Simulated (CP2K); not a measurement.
An input for CP2K 2026.2 (SrGe3Ir):

The input srge3ir_scf.inp:

```
&GLOBAL
  PROJECT srge3ir_scf
  RUN_TYPE ENERGY_FORCE
  PRINT_LEVEL LOW
&END GLOBAL
&FORCE_EVAL
  METHOD QS
  STRESS_TENSOR ANALYTICAL
  &DFT
    BASIS_SET_FILE_NAME BASIS_MOLOPT_UZH
    POTENTIAL_FILE_NAME GTH_POTENTIALS
    PLUS_U_METHOD LOWDIN
    &MGRID
      CUTOFF 600
      REL_CUTOFF 60
      NGRIDS 5
    &END MGRID
    &QS
      METHOD GPW
      EPS_DEFAULT 1.0E-11
    &END QS
    &KPOINTS
      SCHEME MONKHORST-PACK 7 7 7
      GAMMA_CENTERED T
      SYMMETRY T
      SYMMETRY_BACKEND SPGLIB
    &END KPOINTS
    &SCF
      SCF_GUESS ATOMIC
      EPS_SCF 1.0E-6
      MAX_SCF 100
      ADDED_MOS 19
      CHOLESKY OFF
      EPS_EIGVAL 1.0E-7
      &DIAGONALIZATION ON
        ALGORITHM STANDARD
      &END DIAGONALIZATION
      &MIXING ON
        METHOD BROYDEN_MIXING
        ALPHA 0.4
        BETA 1.5
        NBUFFER 8
      &END MIXING
      &SMEAR ON
        METHOD FERMI_DIRAC
        ELECTRONIC_TEMPERATURE [K] 580.226
      &END SMEAR
    &END SCF
    &XC
      &XC_FUNCTIONAL
        &LDA_X
        &END LDA_X
        &LDA_C_PW
        &END LDA_C_PW
      &END XC_FUNCTIONAL
    &END XC
    &PRINT
      &KPOINTS ON
      &END KPOINTS
      &MULLIKEN ON
      &END MULLIKEN
      &MO ON
        ENERGIES T
        OCCUPATION_NUMBERS T
        &EACH
          QS_SCF 0
        &END EACH
        ADD_LAST NUMERIC
      &END MO
      &PLUS_U ON
        &EACH
          QS_SCF 0
        &END EACH
        ADD_LAST NUMERIC
      &END PLUS_U
    &END PRINT
  &END DFT
  &SUBSYS
    &CELL
      ABC 5.9646631453 5.9646631453 5.9646631453
      ALPHA_BETA_GAMMA 135.8896506438 135.8896506432 64.1509832416
      PERIODIC XYZ
    &END CELL
    &COORD
      SCALED
      Ir  0.6496280900 0.6496280900 0.0000000000
      Sr  0.9999962700 0.9999962700 0.0000000000
      Ge  0.4116727400 0.4116727400 0.0000000000
      Ge  0.7538504500 0.2538504500 0.5000000000
      Ge  0.2538504500 0.7538504500 0.5000000000
    &END COORD
    &KIND Ir
      BASIS_SET DZVP-MOLOPT-PBE-GTH-q17
      POTENTIAL GTH-PADE-q17
      &DFT_PLUS_U
        L 2
        U_MINUS_J [eV] 1
      &END DFT_PLUS_U
    &END KIND
    &KIND Sr
      BASIS_SET DZVP-MOLOPT-PBE-GTH-q10
      POTENTIAL GTH-PADE-q10
    &END KIND
    &KIND Ge
      BASIS_SET DZVP-MOLOPT-PBE-GTH-q4
      POTENTIAL GTH-PADE-q4
    &END KIND
    &PRINT
      &ATOMIC_COORDINATES ON
      &END ATOMIC_COORDINATES
      &CELL ON
      &END CELL
    &END PRINT
  &END SUBSYS
  &PRINT
    &FORCES ON
    &END FORCES
    &STRESS_TENSOR ON
    &END STRESS_TENSOR
  &END PRINT
&END FORCE_EVAL
```

Potentials or basis: GTH_POTENTIALS Ir GTH-PADE-q17, Sr GTH-PADE-q10, Ge GTH-PADE-q4; DZVP-MOLOPT-PBE-GTH basis.

Launch:

```bash
$ OMP_NUM_THREADS=2 cp2k.psmp -i srge3ir_scf.inp -o srge3ir_scf.out
```

Q: What does the program do with it?

A: The run stopped without a result. It printed:

srge3ir_scf.out:

```text

 CP2K| version string:                                       CP2K version 2026.2
 CP2K| Input file name                                           srge3ir_scf.inp

 GLOBAL| Force Environment number                                              1
 GLOBAL| Basis set file name                                    BASIS_MOLOPT_UZH
 GLOBAL| Potential file name                                      GTH_POTENTIALS
 GLOBAL| MM Potential file name                                     MM_POTENTIAL
 GLOBAL| Coordinate file name                                      __STD_INPUT__
 GLOBAL| Method name                                                        CP2K
[... 157 lines left out ...]
 *******************************************************************************
 *   ___                                                                       *
 *  /   \                                                                      *
 * [ABORT]                                                                     *
 *  \___/                Lowdin option with k-points NYA in DFT+U              *
 *    |                                                                        *
 *  O/|                                                                        *
 * /| |                                                                        *
[... 2 lines left out ...]

 ===== Routine Calling Stack =====

           10 lowdin
            9 plus_u
            8 qs_ks_build_kohn_sham_matrix
            7 rebuild_ks_matrix
            6 qs_ks_update_qs_env
            5 scf_env_do_scf_inner_loop
            4 scf_env_do_scf
            3 qs_energies
            2 qs_forces
            1 CP2K
```

Time and hardware: the LDA+U single point behind this (5 atoms in its input) lasted 5.3 s of wall time on 2 threads of Arm Neoverse N1. The host was shared with other jobs, which can slow a run.
